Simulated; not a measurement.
# C2H9AlN2: a spread of methods and bases, part 2 of 2

Gaussian basis; the settings change from run to run.

## Step 7: SPW92/6-31G*

Set apart from the defaults: atoms shaken by 0.03 Å, the search for lower states set to light.

Contents of in.yaml:

```yaml
crystal:
  periodic: [false, false, false]
  atoms:
    - {symbol: C, position_ang: [-0.205908, 1.023597, -1.088834]}
    - {symbol: N, position_ang: [-0.293688, -0.135492, -0.268765]}
    - {symbol: C, position_ang: [-1.334641, -1.054771, -0.855291]}
    - {symbol: Al, position_ang: [0.604356, -0.537594, 1.220590]}
    - {symbol: N, position_ang: [1.848973, 0.570779, 1.816692]}
    - {symbol: H, position_ang: [0.572886, 1.678461, -0.636877]}
    - {symbol: H, position_ang: [-1.130060, 1.610795, -1.098024]}
    - {symbol: H, position_ang: [0.078131, 0.823642, -2.118878]}
    - {symbol: H, position_ang: [-1.408642, -1.979399, -0.238349]}
    - {symbol: H, position_ang: [-1.080626, -1.400871, -1.824976]}
    - {symbol: H, position_ang: [-2.265800, -0.616099, -0.919604]}
    - {symbol: H, position_ang: [0.331244, -1.947685, 1.920026]}
    - {symbol: H, position_ang: [2.119244, 1.486084, 1.426107]}
    - {symbol: H, position_ang: [2.352226, 0.472494, 2.595552]}
basis:
  gaussian: {orbitals: "6-31G*"}
hamiltonian: {xc: {name: SPW92}}
scf: {lower_state_search: light}
```

Run with:

```bash
$ dft run in.yaml --threads 4 --pin off --events-out ev --progress --plain --max-ram 10444MiB
```

Log:

```text
Functional definition: SPW92
  name "SPW92"
  cite "Dirac, Proc. Camb. Phil. Soc. 26, 376 (1930) doi:10.1017/S0305004100016108"
  cite "Slater, Phys. Rev. 81, 385 (1951) doi:10.1103/PhysRev.81.385"
  cite "Perdew & Wang, Phys. Rev. B 45, 13244 (1992) doi:10.1103/PhysRevB.45.13244"
  exchange = slater_x
  correlation = pw_c
1302 factors; their error is unknown
mean field evaluation 1: about -11703.9241 eV, gradient 9.5e1 eV
mean field evaluation 2: about -11626.5129 eV, gradient 1.8e2 eV
mean field evaluation 4: about -11722.4303 eV, gradient 2.4e1 eV
mean field evaluation 8: about -11723.5321 eV, gradient 7.8e-2 eV
mean field evaluation 16: about -11723.4668 eV, gradient 3.6e-5 eV
mean field -11723.46676173 eV, -430.8294570425 hartree, gradient 3.6e-5 eV, S^2 0.000000; 0 other end points of the search recorded, 0 dependent functions left out
reference -11723.46680057 eV, -430.8294584696 hartree; 24, 24 occupied and 73, 73 virtual orbitals, 1302 factors
Total energy: -11723.46680057 eV, -430.8294584696 hartree
```

Wall time 0.3 s (4 threads of INTEL XEON PLATINUM 8581C at 2.30GHz, shared host); peak memory 0.61 GiB.

## Step 8: B2GP-PLYP/def2-mTZVPP

Set apart from the defaults: multiplicity 3, the search for lower states set to light.

Contents of in.yaml:

```yaml
crystal:
  periodic: [false, false, false]
  atoms:
    - {symbol: C, position_ang: [-0.208911, 1.032685, -1.053857]}
    - {symbol: N, position_ang: [-0.335756, -0.174069, -0.279092]}
    - {symbol: C, position_ang: [-1.335076, -1.065869, -0.811242]}
    - {symbol: Al, position_ang: [0.611379, -0.553364, 1.173399]}
    - {symbol: N, position_ang: [1.818335, 0.589518, 1.781834]}
    - {symbol: H, position_ang: [0.555714, 1.691429, -0.634566]}
    - {symbol: H, position_ang: [-1.151545, 1.599493, -1.084984]}
    - {symbol: H, position_ang: [0.074170, 0.820714, -2.095816]}
    - {symbol: H, position_ang: [-1.407107, -1.973075, -0.205413]}
    - {symbol: H, position_ang: [-1.101659, -1.371693, -1.842114]}
    - {symbol: H, position_ang: [-2.331072, -0.598557, -0.830574]}
    - {symbol: H, position_ang: [0.366016, -1.924888, 1.918688]}
    - {symbol: H, position_ang: [2.054818, 1.486658, 1.392560]}
    - {symbol: H, position_ang: [2.377795, 0.411820, 2.599877]}
basis:
  gaussian: {orbitals: def2-mTZVPP}
magnetization: {spin_polarized: true, initial_magnetization: 2}
hamiltonian: {xc: {name: B2GP-PLYP}}
scf: {lower_state_search: light}
output: {forces: true}
```

Same command.

Log (excerpt; [...] marks lines left out):

```text
Functional definition: B2GP-PLYP
  name "B2GP-PLYP"
  cite "Karton, Tarnopolsky, Lamère, Schatz & Martin, J. Phys. Chem. A 112, 12868 (2008) doi:10.1021/jp801805p"
  cite "Becke, Phys. Rev. A 38, 3098 (1988) doi:10.1103/PhysRevA.38.3098"
  cite "Lee, Yang & Parr, Phys. Rev. B 37, 785 (1988) doi:10.1103/PhysRevB.37.785"
[...]
1411 factors; integrals over basis functions are off by at most 1.2e-3 eV
[...]
mean field -11776.84834093 eV, -432.7911938946 hartree, gradient 1.3e-6 eV, S^2 2.018385; 3 other end points of the search recorded, 0 dependent functions left out
9 core orbitals not correlated: weight in the atoms' cores, before any rotation towards them, 1.000 or more for the frozen orbitals, at most 0.000 for the correlated occupied ones
reference -11776.84847405 eV, -432.7911987869 hartree; 16, 14 occupied and 128, 130 virtual orbitals, 1411 factors
[...]
Atom 4 at     1.818335     0.589518     1.781834 Å, force     0.532893     1.158898    -0.246040 eV/Å
Atom 5 at     0.555714     1.691429    -0.634566 Å, force    -0.134351    -0.232744     0.019232 eV/Å
Atom 6 at    -1.151545     1.599493    -1.084984 Å, force     0.065405    -0.353075     0.124829 eV/Å
Atom 7 at     0.074170     0.820714    -2.095816 Å, force    -0.115495    -0.234041     0.271688 eV/Å
Atom 8 at    -1.407107    -1.973075    -0.205413 Å, force     0.145876     0.255273    -0.013345 eV/Å
Atom 9 at    -1.101659    -1.371693    -1.842114 Å, force     0.184942     0.300425     0.231534 eV/Å
Atom 10 at    -2.331072    -0.598557    -0.830574 Å, force     0.373163     0.184315     0.080822 eV/Å
Atom 11 at     0.366016    -1.924888     1.918688 Å, force    -0.185078     0.138631    -0.349214 eV/Å
Atom 12 at     2.054818     1.486658     1.392560 Å, force     0.112253    -0.016185     0.154170 eV/Å
Atom 13 at     2.377795     0.411820     2.599877 Å, force    -0.079955    -0.034154    -0.075269 eV/Å
Dipole moment:    -0.598175     0.603171    -1.204080 e Å
```

It took 12 s on 4 threads of INTEL XEON PLATINUM 8581C at 2.30GHz, shared host; peak memory 0.93 GiB.

Largest force 4.983 eV/Å, dipole 7.08 D, ⟨S²⟩ 2.018.

## Step 9: BLYP/aug-cc-pVDZ

Options: multiplicity 3.

in.yaml, as its differences from that of step 8:

```diff
@@ -18,6 +18,5 @@
 basis:
-  gaussian: {orbitals: def2-mTZVPP}
+  gaussian: {orbitals: aug-cc-pVDZ}
 magnetization: {spin_polarized: true, initial_magnetization: 2}
-hamiltonian: {xc: {name: B2GP-PLYP}}
-scf: {lower_state_search: light}
+hamiltonian: {xc: {name: BLYP}}
 output: {forces: true}
```

Launched as before.

Log (excerpt; [...] marks lines left out):

```text
Functional definition: BLYP
  name "BLYP"
  cite "Becke, Phys. Rev. A 38, 3098 (1988) doi:10.1103/PhysRevA.38.3098"
  cite "Lee, Yang & Parr, Phys. Rev. B 37, 785 (1988) doi:10.1103/PhysRevB.37.785"
[...]
1842 factors; their error is unknown
[...]
mean field -11792.67509323 eV, -433.3728163139 hartree, gradient 2.2e-8 eV, S^2 2.004799; 8 other end points of the search recorded, 0 dependent functions left out
[...]
reference -11792.67549653 eV, -433.3728311350 hartree; 25, 23 occupied and 175, 177 virtual orbitals, 1842 factors
Total energy: -11792.67549653 eV, -433.3728311350 hartree
Atom 0 at    -0.208911     1.032685    -1.053857 Å, force     0.376361     0.638219    -0.059185 eV/Å
Atom 1 at    -0.335756    -0.174069    -0.279092 Å, force    -1.317136     0.533134    -2.142062 eV/Å
Atom 2 at    -1.335076    -1.065869    -0.811242 Å, force    -0.358996    -0.749849     0.120987 eV/Å
[...]
Atom 4 at     1.818335     0.589518     1.781834 Å, force     0.230446     0.254451    -0.005442 eV/Å
Atom 5 at     0.555714     1.691429    -0.634566 Å, force     0.325602     0.217692     0.235688 eV/Å
Atom 6 at    -1.151545     1.599493    -1.084984 Å, force    -0.468391     0.055961     0.047056 eV/Å
Atom 7 at     0.074170     0.820714    -2.095816 Å, force     0.046362    -0.264074    -0.375227 eV/Å
Atom 8 at    -1.407107    -1.973075    -0.205413 Å, force     0.015062    -0.297980     0.257701 eV/Å
Atom 9 at    -1.101659    -1.371693    -1.842114 Å, force     0.135413     0.061240    -0.345102 eV/Å
Atom 10 at    -2.331072    -0.598557    -0.830574 Å, force    -0.230912     0.296132    -0.036058 eV/Å
Atom 11 at     0.366016    -1.924888     1.918688 Å, force    -0.121886    -0.258630    -0.054132 eV/Å
Atom 12 at     2.054818     1.486658     1.392560 Å, force     0.260069     1.030590    -0.461252 eV/Å
Atom 13 at     2.377795     0.411820     2.599877 Å, force     0.746786    -0.179943     1.044366 eV/Å
Dipole moment:    -0.532427    -0.332908    -0.498102 e Å
```

Run time: 25 s. Hardware: 4 threads of INTEL XEON PLATINUM 8581C at 2.30GHz, shared host; peak memory 0.85 GiB.

Largest force 2.571 eV/Å, dipole 3.85 D, ⟨S²⟩ 2.005.

## Step 10: BLYP/def2-SVP

This run has charge -1, multiplicity 2, coordinates scaled by 1.12, D4 dispersion.

Contents of in.yaml:

```yaml
crystal:
  periodic: [false, false, false]
  atoms:
    - {symbol: C, position_ang: [-0.233980, 1.156607, -1.180320]}
    - {symbol: N, position_ang: [-0.376047, -0.194957, -0.312583]}
    - {symbol: C, position_ang: [-1.495285, -1.193773, -0.908591]}
    - {symbol: Al, position_ang: [0.684744, -0.619767, 1.314207]}
    - {symbol: N, position_ang: [2.036535, 0.660260, 1.995654]}
    - {symbol: H, position_ang: [0.622399, 1.894400, -0.710714]}
    - {symbol: H, position_ang: [-1.289731, 1.791432, -1.215182]}
    - {symbol: H, position_ang: [0.083070, 0.919200, -2.347314]}
    - {symbol: H, position_ang: [-1.575960, -2.209844, -0.230062]}
    - {symbol: H, position_ang: [-1.233858, -1.536296, -2.063168]}
    - {symbol: H, position_ang: [-2.610801, -0.670384, -0.930243]}
    - {symbol: H, position_ang: [0.409938, -2.155875, 2.148930]}
    - {symbol: H, position_ang: [2.301396, 1.665057, 1.559667]}
    - {symbol: H, position_ang: [2.663130, 0.461238, 2.911862]}
basis:
  gaussian: {orbitals: def2-SVP}
total_charge: -1
magnetization: {spin_polarized: true, initial_magnetization: 1}
hamiltonian: {xc: {name: BLYP}, dispersion: d4}
```

The command is unchanged.

Log:

```text
Functional definition: BLYP
  name "BLYP"
  cite "Becke, Phys. Rev. A 38, 3098 (1988) doi:10.1103/PhysRevA.38.3098"
  cite "Lee, Yang & Parr, Phys. Rev. B 37, 785 (1988) doi:10.1103/PhysRevB.37.785"
  parameter beta = 0.0042
  parameter a = 0.04918
  parameter b = 0.132
  parameter c = 0.2533
  parameter d = 0.349
  exchange = b88_x(beta = beta)
  correlation = lyp_c(a = a, b = b, c = c, d = d)
1375 factors; their error is unknown
mean field evaluation 1: about -11777.7085 eV, gradient 4.2e1 eV
mean field evaluation 2: about -11716.0946 eV, gradient 9.7e1 eV
mean field evaluation 4: about -11785.5051 eV, gradient 1.4e1 eV
mean field evaluation 8: about -11786.4960 eV, gradient 3.0e-1 eV
mean field evaluation 16: about -11786.4233 eV, gradient 7.0e-3 eV
mean field evaluation 32: about -11784.1187 eV, gradient 6.5e0 eV
mean field -11786.42333331 eV, -433.1430683743 hartree, gradient 1.5e-5 eV, S^2 0.753111; 6 other end points of the search recorded, 0 dependent functions left out
reference -11786.42376736 eV, -433.1430843256 hartree; 25, 24 occupied and 94, 95 virtual orbitals, 1375 factors
Total energy: -11787.04476034 eV, -433.1659053967 hartree
```

Run time: 2.1 s. Hardware: 4 threads of INTEL XEON PLATINUM 8581C at 2.30GHz, shared host; peak memory 0.61 GiB.

⟨S²⟩ 0.753.

## Step 11: All runs side by side

```csv
level,charge,multiplicity,geometry,functions,energy (eV),time
HF/aug-pcseg-2,0,1,relaxed,441,-11753.210,2.8 s
r2SCANh/def2-TZVPD,1,2,scaled,272,-11786.018,11 s
r2SCANh/aug-pcseg-2,0,1,"relaxed, point charge",441,-11797.764,10 s
PBE0/aug-cc-pVDZ,0,3,relaxed,200,-11785.717,36 s
rPW86-PBE/aug-cc-pVDZ,-1,2,"shaken, point charge",200,-11820.000,10 s
SPW92/6-31G*,0,1,shaken,97,-11723.467,0.3 s
B2GP-PLYP/def2-mTZVPP,0,3,relaxed,153,-11784.972,12 s
BLYP/aug-cc-pVDZ,0,3,relaxed,200,-11792.675,25 s
BLYP/def2-SVP,-1,2,scaled,119,-11787.045,2.1 s
```

## Step 12: Outcome

The summary covers parts 1 to 2.

| quantity | value |
| --- | --- |
| runs | 9 |
| quickest | SPW92/6-31G*, 0.3 s |
| slowest | PBE0/aug-cc-pVDZ, 36 s |

The runs differ in state or geometry as well as level, so their energies can't be set against each other. Run time spans a factor of 120, from SPW92/6-31G* to PBE0/aug-cc-pVDZ. The jobs differ in tasks and options as well as level.

Hardware used for the timed runs behind this: 4 threads of Intel Xeon Platinum 8581C. The machines were shared, and the program was a development build.
